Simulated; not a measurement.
# C7H5ClO2: single points with varied inputs

Aim: run C7H5ClO2 under a spread of inputs, and see what each costs and gives.

Program: an electronic-structure code, Gaussian basis. Level of theory: the settings change from run to run. These are calculated values, not measurements.

### Step 1. The relaxed structure

The geometry comes from an earlier relaxation with PBE0-D4 in a triple-zeta def2 set; it is a stationary point, not always the lowest conformer.

SMILES `O=C(O)c1ccc(Cl)cc1`, 15 atoms, charge 0, spin multiplicity 1.

Atoms are counted from 1 here; the program's logs count them from 0.

Bond lengths: O1–C2 1.204 Å, C2–O3 1.345 Å, C2–C4 1.479 Å, O3–H11 0.967 Å, C4–C5 1.391 Å, C4–C10 1.391 Å, C5–C6 1.381 Å, C5–H12 1.083 Å, C6–C7 1.388 Å, C6–H13 1.082 Å, C7–Cl8 1.723 Å, C7–C9 1.387 Å, C9–C10 1.383 Å, C9–H14 1.082 Å, C10–H15 1.082 Å. Angles: O1–C2–O3 122.3°, O1–C2–C4 124.7°, O3–C2–C4 113.0°, C2–O3–H11 106.2°, C2–C4–C5 118.0°, C2–C4–C10 122.2°, C5–C4–C10 119.8°, C4–C5–C6 120.4°, C4–C5–H12 118.7°, C6–C5–H12 120.9°, C5–C6–C7 119.1°, C5–C6–H13 121.1°, C7–C6–H13 119.9°, C6–C7–Cl8 119.4°, C6–C7–C9 121.3°, Cl8–C7–C9 119.4°, C7–C9–C10 119.2°, C7–C9–H14 119.9° and more.

### Step 2. r2SCAN50/6-31G

Set apart from the defaults: D3(BJ) dispersion.

The input, in.yaml:

```yaml
crystal:
  periodic: [false, false, false]
  atoms:
    - {symbol: O, position_ang: [2.972844, -0.251564, -0.284215]}
    - {symbol: C, position_ang: [1.909584, -0.699228, -0.627308]}
    - {symbol: O, position_ang: [1.807279, -1.733574, -1.480337]}
    - {symbol: C, position_ang: [0.597123, -0.191575, -0.173698]}
    - {symbol: C, position_ang: [0.582810, 0.880330, 0.713130]}
    - {symbol: C, position_ang: [-0.614832, 1.395158, 1.169637]}
    - {symbol: C, position_ang: [-1.803309, 0.828012, 0.731123]}
    - {symbol: Cl, position_ang: [-3.301963, 1.464128, 1.295614]}
    - {symbol: C, position_ang: [-1.808088, -0.240884, -0.152747]}
    - {symbol: C, position_ang: [-0.603284, -0.748652, -0.603609]}
    - {symbol: H, position_ang: [2.712428, -1.983603, -1.710328]}
    - {symbol: H, position_ang: [1.527281, 1.300483, 1.036343]}
    - {symbol: H, position_ang: [-0.637351, 2.228726, 1.859528]}
    - {symbol: H, position_ang: [-2.748406, -0.665364, -0.479685]}
    - {symbol: H, position_ang: [-0.592125, -1.582382, -1.293430]}
basis:
  gaussian: {orbitals: 6-31G}
hamiltonian: {xc: {name: r2SCAN50}, dispersion: d3bj}
output: {forces: true}
```

On the command line:

```bash
$ dft run in.yaml --threads 2 --pin off --events-out ev --progress --plain --max-ram 32768MiB --backend cpu
```

Log:

```text
Warning: the engine holds no damping parameters fitted to this dispersion correction and functional, so the run takes those fitted to r2scan50 beside the three-body term, which d3bj leaves out (hamiltonian.dispersion, under Limitations)
Functional definition: r2SCAN50
  name "r2SCAN50"
  cite "Bursch, Neugebauer, Ehlert & Grimme, J. Chem. Phys. 156, 134105 (2022) doi:10.1063/5.0086040"
  cite "Furness, Kaplan, Ning, Perdew & Sun, J. Phys. Chem. Lett. 11, 8208 (2020) doi:10.1021/acs.jpclett.0c02405"
  cite "Furness, Kaplan, Ning, Perdew & Sun, J. Phys. Chem. Lett. 11, 9248 (2020) doi:10.1021/acs.jpclett.0c03077"
  parent r2scan
  parameter a = 0.5
  parameter k0 = 0.174
  parameter k1 = 0.065
  parameter a1 = 4.9479
  exchange = (1 - a)*r2scan_x(k0 = k0, k1 = k1, a1 = a1) + a*exact_x
  correlation = r2scan_c
1340 factors; integrals over basis functions are off by at most 2.3e-4 eV
mean field evaluation 1: about -23937.3059 eV, gradient 5.1e1 eV
mean field evaluation 2: about -23937.3211 eV, gradient 5.5e1 eV
mean field evaluation 4: about -23942.7495 eV, gradient 3.6e0 eV
mean field evaluation 8: about -23942.7734 eV, gradient 7.2e-2 eV
mean field evaluation 16: about -23942.7734 eV, gradient 1.9e-5 eV
mean field -23942.77339896 eV, -879.8806934169 hartree, gradient 2.0e-5 eV, S^2 0.000000; 0 other end points of the search recorded, 0 dependent functions left out
the calculation of the forces begins
reference -23942.77340358 eV, -879.8806935870 hartree; 40, 40 occupied and 64, 64 virtual orbitals, 1340 factors
Total energy: -23942.95039669 eV, -879.8871979638 hartree
Atom 0 at     2.972844    -0.251564    -0.284215 Å, force     1.385419     0.480737     0.362028 eV/Å
Atom 1 at     1.909584    -0.699228    -0.627308 Å, force    -2.353301     0.191215     0.218953 eV/Å
Atom 2 at     1.807279    -1.733574    -1.480337 Å, force     0.609870    -0.112602    -0.108737 eV/Å
Atom 3 at     0.597123    -0.191575    -0.173698 Å, force     0.194446    -0.030913    -0.031084 eV/Å
Atom 4 at     0.582810     0.880330     0.713130 Å, force     0.280167     0.041454     0.027278 eV/Å
Atom 5 at    -0.614832     1.395158     1.169637 Å, force    -0.137164     0.077055     0.067171 eV/Å
Atom 6 at    -1.803309     0.828012     0.731123 Å, force     1.500085    -0.625629    -0.556048 eV/Å
Atom 7 at    -3.301963     1.464128     1.295614 Å, force    -1.402153     0.597121     0.529829 eV/Å
Atom 8 at    -1.808088    -0.240884    -0.152747 Å, force    -0.121961     0.057794     0.050946 eV/Å
Atom 9 at    -0.603284    -0.748652    -0.603609 Å, force     0.104317    -0.245413    -0.205605 eV/Å
Atom 10 at     2.712428    -1.983603    -1.710328 Å, force    -0.147182    -0.424977    -0.347837 eV/Å
Atom 11 at     1.527281     1.300483     1.036343 Å, force    -0.255477    -0.109782    -0.084249 eV/Å
Atom 12 at    -0.637351     2.228726     1.859528 Å, force     0.014066    -0.244031    -0.202054 eV/Å
Atom 13 at    -2.748406    -0.665364    -0.479685 Å, force     0.280792     0.116851     0.089483 eV/Å
Atom 14 at    -0.592125    -1.582382    -1.293430 Å, force     0.048077     0.231120     0.189925 eV/Å
Dipole moment:    -0.035075    -0.228196    -0.187874 e Å
```

Wall time 5.5 s (2 threads of AMD EPYC 7R13, shared host); peak memory 0.35 GiB.

Largest force 2.371 eV/Å, dipole 1.43 D.

### Step 3. HSE06/def2-TZVPD

Options: density fitting with cc-pVTZ-jkfit, a grid of angular degree 23, D3(BJ) dispersion.

Changes to in.yaml since step 2:

```diff
@@ -19,4 +19,3 @@
 basis:
-  gaussian: {orbitals: 6-31G}
-hamiltonian: {xc: {name: r2SCAN50}, dispersion: d3bj}
-output: {forces: true}
+  gaussian: {orbitals: def2-TZVPD, fitting: {mean_field: cc-pVTZ-jkfit}, final_grid: {core_spheres: 8, valence_spheres: 7, degree: 23}}
+hamiltonian: {xc: {name: HSE06}, dispersion: d3bj}
```

On the command line:

```bash
$ dft run in.yaml --threads 2 --pin off --events-out ev --progress --plain --max-ram 32768MiB --backend cuda --devices 0, --max-vram 18GiB
```

Log:

```text
Functional definition: HSE06
  name "HSE06"
  cite "Heyd, Scuseria & Ernzerhof, J. Chem. Phys. 118, 8207 (2003) doi:10.1063/1.1564060"
  cite "Krukau, Vydrov, Izmaylov & Scuseria, J. Chem. Phys. 125, 224106 (2006) doi:10.1063/1.2404663"
  cite "Heyd & Scuseria, J. Chem. Phys. 120, 7274 (2004) doi:10.1063/1.1668634"
  cite "Ernzerhof & Perdew, J. Chem. Phys. 109, 3313 (1998) doi:10.1063/1.476928"
  cite "Perdew, Burke & Ernzerhof, Phys. Rev. Lett. 77, 3865 (1996) doi:10.1103/PhysRevLett.77.3865"
  parent pbe
  parameter a = 0.25
  parameter omega = 0.11/bohr
  # The whole range is PBE's own exchange, as in plane waves. The composition of these papers is wPBEh.
  exchange = pbe_x - a*pbe_x_sr(omega) + a*exact_x_sr(omega)
  correlation = pbe_c
982 factors; integrals over basis functions are off by at most 7.0e-1 eV
982 factors; integrals over basis functions are off by at most 2.8e-6 eV
mean field evaluation 1: about -23929.9118 eV, gradient 8.3e1 eV
mean field evaluation 2: about -23912.4534 eV, gradient 1.2e2 eV
mean field evaluation 4: about -23944.2877 eV, gradient 1.5e1 eV
mean field evaluation 8: about -23944.6624 eV, gradient 3.1e-1 eV
mean field evaluation 16: about -23944.6626 eV, gradient 1.3e-4 eV
mean field -23944.66256115 eV, -879.9501188470 hartree, gradient 1.4e-5 eV, S^2 0.000000; 0 other end points of the search recorded, 0 dependent functions left out
reference -23944.66263812 eV, -879.9501216756 hartree; 40, 40 occupied and 390, 390 virtual orbitals, 982 factors
Total energy: -23944.98471987 eV, -879.9619579616 hartree
```

Wall time 5.5 s (1 × H100 (card shared with other runs) with 2 threads of AMD EPYC 7R13, shared host); peak host memory 0.83 GiB.

### Step 4. SVWN5/def2-TZVP

Set apart from the defaults: a grid of angular degree 23.

Changes to in.yaml since step 3:

```diff
@@ -19,3 +19,4 @@
 basis:
-  gaussian: {orbitals: def2-TZVPD, fitting: {mean_field: cc-pVTZ-jkfit}, final_grid: {core_spheres: 8, valence_spheres: 7, degree: 23}}
-hamiltonian: {xc: {name: HSE06}, dispersion: d3bj}
+  gaussian: {orbitals: def2-TZVP, final_grid: {core_spheres: 8, valence_spheres: 7, degree: 23}}
+hamiltonian: {xc: {name: SVWN5}}
+output: {forces: true}
```

The command is unchanged.

Log:

```text
Functional definition: SVWN5
  name "SVWN5"
  cite "Dirac, Proc. Camb. Phil. Soc. 26, 376 (1930) doi:10.1017/S0305004100016108"
  cite "Slater, Phys. Rev. 81, 385 (1951) doi:10.1103/PhysRev.81.385"
  cite "Vosko, Wilk & Nusair, Can. J. Phys. 58, 1200 (1980) doi:10.1139/p80-159"
  exchange = slater_x
  correlation = vwn5_c
2038 factors; their error is unknown
mean field evaluation 1: about -23800.7993 eV, gradient 1.1e2 eV
mean field evaluation 2: about -23661.4101 eV, gradient 2.5e2 eV
mean field evaluation 4: about -23821.1082 eV, gradient 5.0e1 eV
mean field evaluation 8: about -23827.0836 eV, gradient 1.4e0 eV
mean field evaluation 16: about -23827.0321 eV, gradient 3.2e-2 eV
mean field -23827.03209811 eV, -875.6272790630 hartree, gradient 7.4e-6 eV, S^2 0.000000; 0 other end points of the search recorded, 0 dependent functions left out
the calculation of the forces begins
reference -23827.03214167 eV, -875.6272806639 hartree; 40, 40 occupied and 306, 306 virtual orbitals, 2038 factors
Total energy: -23827.03214167 eV, -875.6272806639 hartree
Atom 0 at     2.972844    -0.251564    -0.284215 Å, force     0.344591     0.177713     0.138046 eV/Å
Atom 1 at     1.909584    -0.699228    -0.627308 Å, force    -0.558993    -0.046366    -0.023633 eV/Å
Atom 2 at     1.807279    -1.733574    -1.480337 Å, force    -0.768103     0.184493     0.172280 eV/Å
Atom 3 at     0.597123    -0.191575    -0.173698 Å, force     0.157995    -0.080916    -0.071402 eV/Å
Atom 4 at     0.582810     0.880330     0.713130 Å, force    -0.400411    -0.174203    -0.133636 eV/Å
Atom 5 at    -0.614832     1.395158     1.169637 Å, force     0.028398    -0.340825    -0.282611 eV/Å
Atom 6 at    -1.803309     0.828012     0.731123 Å, force    -0.093329     0.042636     0.037500 eV/Å
Atom 7 at    -3.301963     1.464128     1.295614 Å, force     0.179978    -0.078718    -0.069668 eV/Å
Atom 8 at    -1.808088    -0.240884    -0.152747 Å, force     0.389409     0.161295     0.123434 eV/Å
Atom 9 at    -0.603284    -0.748652    -0.603609 Å, force    -0.025229     0.342960     0.284308 eV/Å
Atom 10 at     2.712428    -1.983603    -1.710328 Å, force     0.676171    -0.159902    -0.149610 eV/Å
Atom 11 at     1.527281     1.300483     1.036343 Å, force     0.379767     0.124250     0.092987 eV/Å
Atom 12 at    -0.637351     2.228726     1.859528 Å, force    -0.025851     0.287746     0.238692 eV/Å
Atom 13 at    -2.748406    -0.665364    -0.479685 Å, force    -0.334394    -0.135238    -0.103230 eV/Å
Atom 14 at    -0.592125    -1.582382    -1.293430 Å, force     0.050001    -0.304926    -0.253457 eV/Å
Dipole moment:    -0.145135    -0.198843    -0.160779 e Å
```

Run time: 4.9 s. Hardware: 1 × H100 (card shared with other runs) with 2 threads of AMD EPYC 7R13, shared host; peak host memory 0.86 GiB.

Largest force 0.809 eV/Å, dipole 1.41 D.

### Step 5. B3LYP/def2-TZVP

Changes to in.yaml since step 4:

```diff
@@ -19,4 +19,4 @@
 basis:
-  gaussian: {orbitals: def2-TZVP, final_grid: {core_spheres: 8, valence_spheres: 7, degree: 23}}
-hamiltonian: {xc: {name: SVWN5}}
+  gaussian: {orbitals: def2-TZVP}
+hamiltonian: {xc: {name: B3LYP}}
 output: {forces: true}
```

Launched as before.

Log:

```text
Functional definition: B3LYP
  name "B3LYP"
  cite "Stephens, Devlin, Chabalowski & Frisch, J. Phys. Chem. 98, 11623 (1994) doi:10.1021/j100096a001"
  cite "Becke, Phys. Rev. A 38, 3098 (1988) doi:10.1103/PhysRevA.38.3098"
  cite "Lee, Yang & Parr, Phys. Rev. B 37, 785 (1988) doi:10.1103/PhysRevB.37.785"
  cite "Vosko, Wilk & Nusair, Can. J. Phys. 58, 1200 (1980) doi:10.1139/p80-159"
  parameter a0 = 0.2
  parameter ax = 0.72
  parameter ac = 0.81
  exchange = (1 - a0 - ax)*slater_x + ax*b88_x + a0*exact_x
  correlation = (1 - ac)*vwn_rpa_c + ac*lyp_c
2045 factors; their error is unknown
mean field evaluation 1: about -23946.7612 eV, gradient 8.8e1 eV
mean field evaluation 2: about -23929.9596 eV, gradient 1.2e2 eV
mean field evaluation 4: about -23962.5098 eV, gradient 1.5e1 eV
mean field evaluation 8: about -23962.8851 eV, gradient 2.9e-1 eV
mean field evaluation 16: about -23962.9068 eV, gradient 1.2e-2 eV
mean field -23962.90680991 eV, -880.6205826225 hartree, gradient 9.3e-6 eV, S^2 0.000000; 0 other end points of the search recorded, 0 dependent functions left out
the calculation of the forces begins
reference -23962.90711724 eV, -880.6205939169 hartree; 40, 40 occupied and 306, 306 virtual orbitals, 2045 factors
Total energy: -23962.90711724 eV, -880.6205939169 hartree
Atom 0 at     2.972844    -0.251564    -0.284215 Å, force     0.340442     0.103959     0.077135 eV/Å
Atom 1 at     1.909584    -0.699228    -0.627308 Å, force    -0.190140     0.139190     0.120448 eV/Å
Atom 2 at     1.807279    -1.733574    -1.480337 Å, force    -0.052893    -0.266425    -0.219057 eV/Å
Atom 3 at     0.597123    -0.191575    -0.173698 Å, force     0.073780    -0.020539    -0.019297 eV/Å
Atom 4 at     0.582810     0.880330     0.713130 Å, force     0.161640     0.119294     0.094658 eV/Å
Atom 5 at    -0.614832     1.395158     1.169637 Å, force     0.020117     0.146441     0.120542 eV/Å
Atom 6 at    -1.803309     0.828012     0.731123 Å, force     0.136099    -0.058372    -0.051918 eV/Å
Atom 7 at    -3.301963     1.464128     1.295614 Å, force    -0.394289     0.167447     0.148641 eV/Å
Atom 8 at    -1.808088    -0.240884    -0.152747 Å, force    -0.153750    -0.086576    -0.067623 eV/Å
Atom 9 at    -0.603284    -0.748652    -0.603609 Å, force    -0.044487    -0.172778    -0.141726 eV/Å
Atom 10 at     2.712428    -1.983603    -1.710328 Å, force     0.120874    -0.083005    -0.071790 eV/Å
Atom 11 at     1.527281     1.300483     1.036343 Å, force    -0.057675    -0.009338    -0.006258 eV/Å
Atom 12 at    -0.637351     2.228726     1.859528 Å, force     0.010131    -0.034003    -0.028288 eV/Å
Atom 13 at    -2.748406    -0.665364    -0.479685 Å, force     0.043318     0.010562     0.007665 eV/Å
Atom 14 at    -0.592125    -1.582382    -1.293430 Å, force    -0.013167     0.044141     0.036867 eV/Å
Dipole moment:    -0.144493    -0.200191    -0.161910 e Å
```

It took 6 s on 1 × H100 (card shared with other runs) with 2 threads of AMD EPYC 7R13, shared host; peak host memory 0.93 GiB.

Largest force 0.453 eV/Å, dipole 1.42 D.

### Step 6. r2SCANh/def2-SVPD

This run has charge -1, multiplicity 2.

Changes to in.yaml since step 5:

```diff
@@ -19,4 +19,5 @@
 basis:
-  gaussian: {orbitals: def2-TZVP}
-hamiltonian: {xc: {name: B3LYP}}
-output: {forces: true}
+  gaussian: {orbitals: def2-SVPD}
+total_charge: -1
+magnetization: {spin_polarized: true, initial_magnetization: 1}
+hamiltonian: {xc: {name: r2SCANh}}
```

On the command line:

```bash
$ dft run in.yaml --threads 2 --pin off --events-out ev --progress --plain --max-ram 32768MiB --backend cpu
```

Log:

```text
Functional definition: r2SCANh
  name "r2SCANh"
  cite "Bursch, Neugebauer, Ehlert & Grimme, J. Chem. Phys. 156, 134105 (2022) doi:10.1063/5.0086040"
  cite "Furness, Kaplan, Ning, Perdew & Sun, J. Phys. Chem. Lett. 11, 8208 (2020) doi:10.1021/acs.jpclett.0c02405"
  cite "Furness, Kaplan, Ning, Perdew & Sun, J. Phys. Chem. Lett. 11, 9248 (2020) doi:10.1021/acs.jpclett.0c03077"
  parent r2scan
  parameter a = 0.1
  parameter k0 = 0.174
  parameter k1 = 0.065
  parameter a1 = 4.9479
  exchange = (1 - a)*r2scan_x(k0 = k0, k1 = k1, a1 = a1) + a*exact_x
  correlation = r2scan_c
2149 factors; their error is unknown
mean field evaluation 1: about -23930.7566 eV, gradient 4.3e1 eV
mean field evaluation 2: about -23911.8542 eV, gradient 7.3e1 eV
mean field evaluation 4: about -23938.5551 eV, gradient 7.2e0 eV
mean field evaluation 8: about -23938.8151 eV, gradient 2.5e-1 eV
mean field evaluation 16: about -23938.7414 eV, gradient 7.8e-3 eV
mean field evaluation 32: about -23938.5573 eV, gradient 1.6e0 eV
mean field -23938.74135355 eV, -879.7325184812 hartree, gradient 3.8e-5 eV, S^2 0.766918; 3 other end points of the search recorded, 0 dependent functions left out
reference -23938.74137988 eV, -879.7325194487 hartree; 41, 40 occupied and 212, 213 virtual orbitals, 2149 factors
Total energy: -23938.74137988 eV, -879.7325194487 hartree
```

Wall time 52 s (2 threads of AMD EPYC 7R13, shared host); peak memory 1.4 GiB.

⟨S²⟩ 0.767.

### Step 7. r2SCAN0/def2-SVP

Set apart from the defaults: D3(BJ) with three-body dispersion, relativity set to scalar.

Changes to in.yaml since step 6:

```diff
@@ -19,5 +19,3 @@
 basis:
-  gaussian: {orbitals: def2-SVPD}
-total_charge: -1
-magnetization: {spin_polarized: true, initial_magnetization: 1}
-hamiltonian: {xc: {name: r2SCANh}}
+  gaussian: {orbitals: def2-SVP}
+hamiltonian: {xc: {name: r2SCAN0}, dispersion: d3bjatm, pseudopotentials: {relativity: scalar}}
```

Launched as before.

Log:

```text
Functional definition: r2SCAN0
  name "r2SCAN0"
  cite "Bursch, Neugebauer, Ehlert & Grimme, J. Chem. Phys. 156, 134105 (2022) doi:10.1063/5.0086040"
  cite "Furness, Kaplan, Ning, Perdew & Sun, J. Phys. Chem. Lett. 11, 8208 (2020) doi:10.1021/acs.jpclett.0c02405"
  cite "Furness, Kaplan, Ning, Perdew & Sun, J. Phys. Chem. Lett. 11, 9248 (2020) doi:10.1021/acs.jpclett.0c03077"
  parent r2scan
  parameter a = 0.25
  parameter k0 = 0.174
  parameter k1 = 0.065
  parameter a1 = 4.9479
  exchange = (1 - a)*r2scan_x(k0 = k0, k1 = k1, a1 = a1) + a*exact_x
  correlation = r2scan_c
1895 factors; their error is unknown
mean field evaluation 1: about -23967.8196 eV, gradient 6.1e1 eV
mean field evaluation 2: about -23965.0954 eV, gradient 7.3e1 eV
mean field evaluation 4: about -23975.9450 eV, gradient 5.2e0 eV
mean field evaluation 8: about -23976.0009 eV, gradient 1.6e-1 eV
mean field evaluation 16: about -23976.0329 eV, gradient 6.4e-4 eV
mean field -23976.03292204 eV, -881.1029583463 hartree, gradient 5.5e-5 eV, S^2 0.000000; 0 other end points of the search recorded, 0 dependent functions left out
reference -23976.03292948 eV, -881.1029586197 hartree; 40, 40 occupied and 129, 129 virtual orbitals, 1895 factors
Total energy: -23976.19329919 eV, -881.1088520975 hartree
Relativity: scalar
```

Wall time 7 s (2 threads of AMD EPYC 7R13, shared host); peak memory 0.51 GiB.

### Step 8. PBE-QIDH/ANO-RCC-VTZP

Set apart from the defaults: charge -1, multiplicity 2, finite nuclei, a point charge of 1.00 e beside it.

Changes to in.yaml since step 7:

```diff
@@ -19,3 +19,5 @@
 basis:
-  gaussian: {orbitals: def2-SVP}
-hamiltonian: {xc: {name: r2SCAN0}, dispersion: d3bjatm, pseudopotentials: {relativity: scalar}}
+  gaussian: {orbitals: ANO-RCC-VTZP, nuclear_model: gaussian, point_charges: [{charge: 1.00, position_ang: [7.248, 0.193, -0.186]}]}
+total_charge: -1
+magnetization: {spin_polarized: true, initial_magnetization: 1}
+hamiltonian: {xc: {name: PBE-QIDH}}
```

On the command line:

```bash
$ dft run in.yaml --threads 2 --pin off --events-out ev --progress --plain --max-ram 32768MiB --backend cuda --devices 0, --max-vram 18GiB
```

Log:

```text
Functional definition: PBE-QIDH
  name "PBE-QIDH"
  cite "Brémond, Sancho-García, Pérez-Jiménez & Adamo, J. Chem. Phys. 141, 031101 (2014) doi:10.1063/1.4890314"
  cite "Perdew, Burke & Ernzerhof, Phys. Rev. Lett. 77, 3865 (1996) doi:10.1103/PhysRevLett.77.3865"
  parameter a = 3^(-1/3)
  parameter c = 1/3
  exchange = (1 - a)*pbe_x + a*exact_x
  correlation = (1 - c)*pbe_c + c*(mp2_os + mp2_ss)
2218 factors; integrals over basis functions are off by at most 1.0e-3 eV
mean field evaluation 1: about -23964.7735 eV, gradient 3.5e1 eV
mean field evaluation 2: about -23964.9754 eV, gradient 3.5e1 eV
mean field evaluation 4: about -23970.3179 eV, gradient 4.4e0 eV
mean field evaluation 8: about -23970.4360 eV, gradient 7.2e-1 eV
mean field evaluation 16: about -23970.4660 eV, gradient 3.6e-2 eV
mean field evaluation 32: about -23970.4661 eV, gradient 5.5e-5 eV
mean field -23970.46609157 eV, -880.8983810997 hartree, gradient 9.5e-6 eV, S^2 0.851423; 4 other end points of the search recorded, 0 dependent functions left out
14 core orbitals not correlated: weight in the atoms' cores, before any rotation towards them, 1.000 or more for the frozen orbitals, at most 0.000 for the correlated occupied ones
reference -23970.46611570 eV, -880.8983819866 hartree; 27, 26 occupied and 333, 334 virtual orbitals, 2218 factors
second order -54.21639385 eV of doubles, -0.00000000 eV of singles
Total energy: -23988.53824699 eV, -881.5625205616 hartree
Relativity: scalar
```

Wall time 16 s (1 × H100 (card shared with other runs) with 2 threads of AMD EPYC 7R13, shared host); peak host memory 2.2 GiB.

⟨S²⟩ 0.851. The spin excess of 0.10 shows a contaminated determinant.

(Continued in part 2 of 2.)
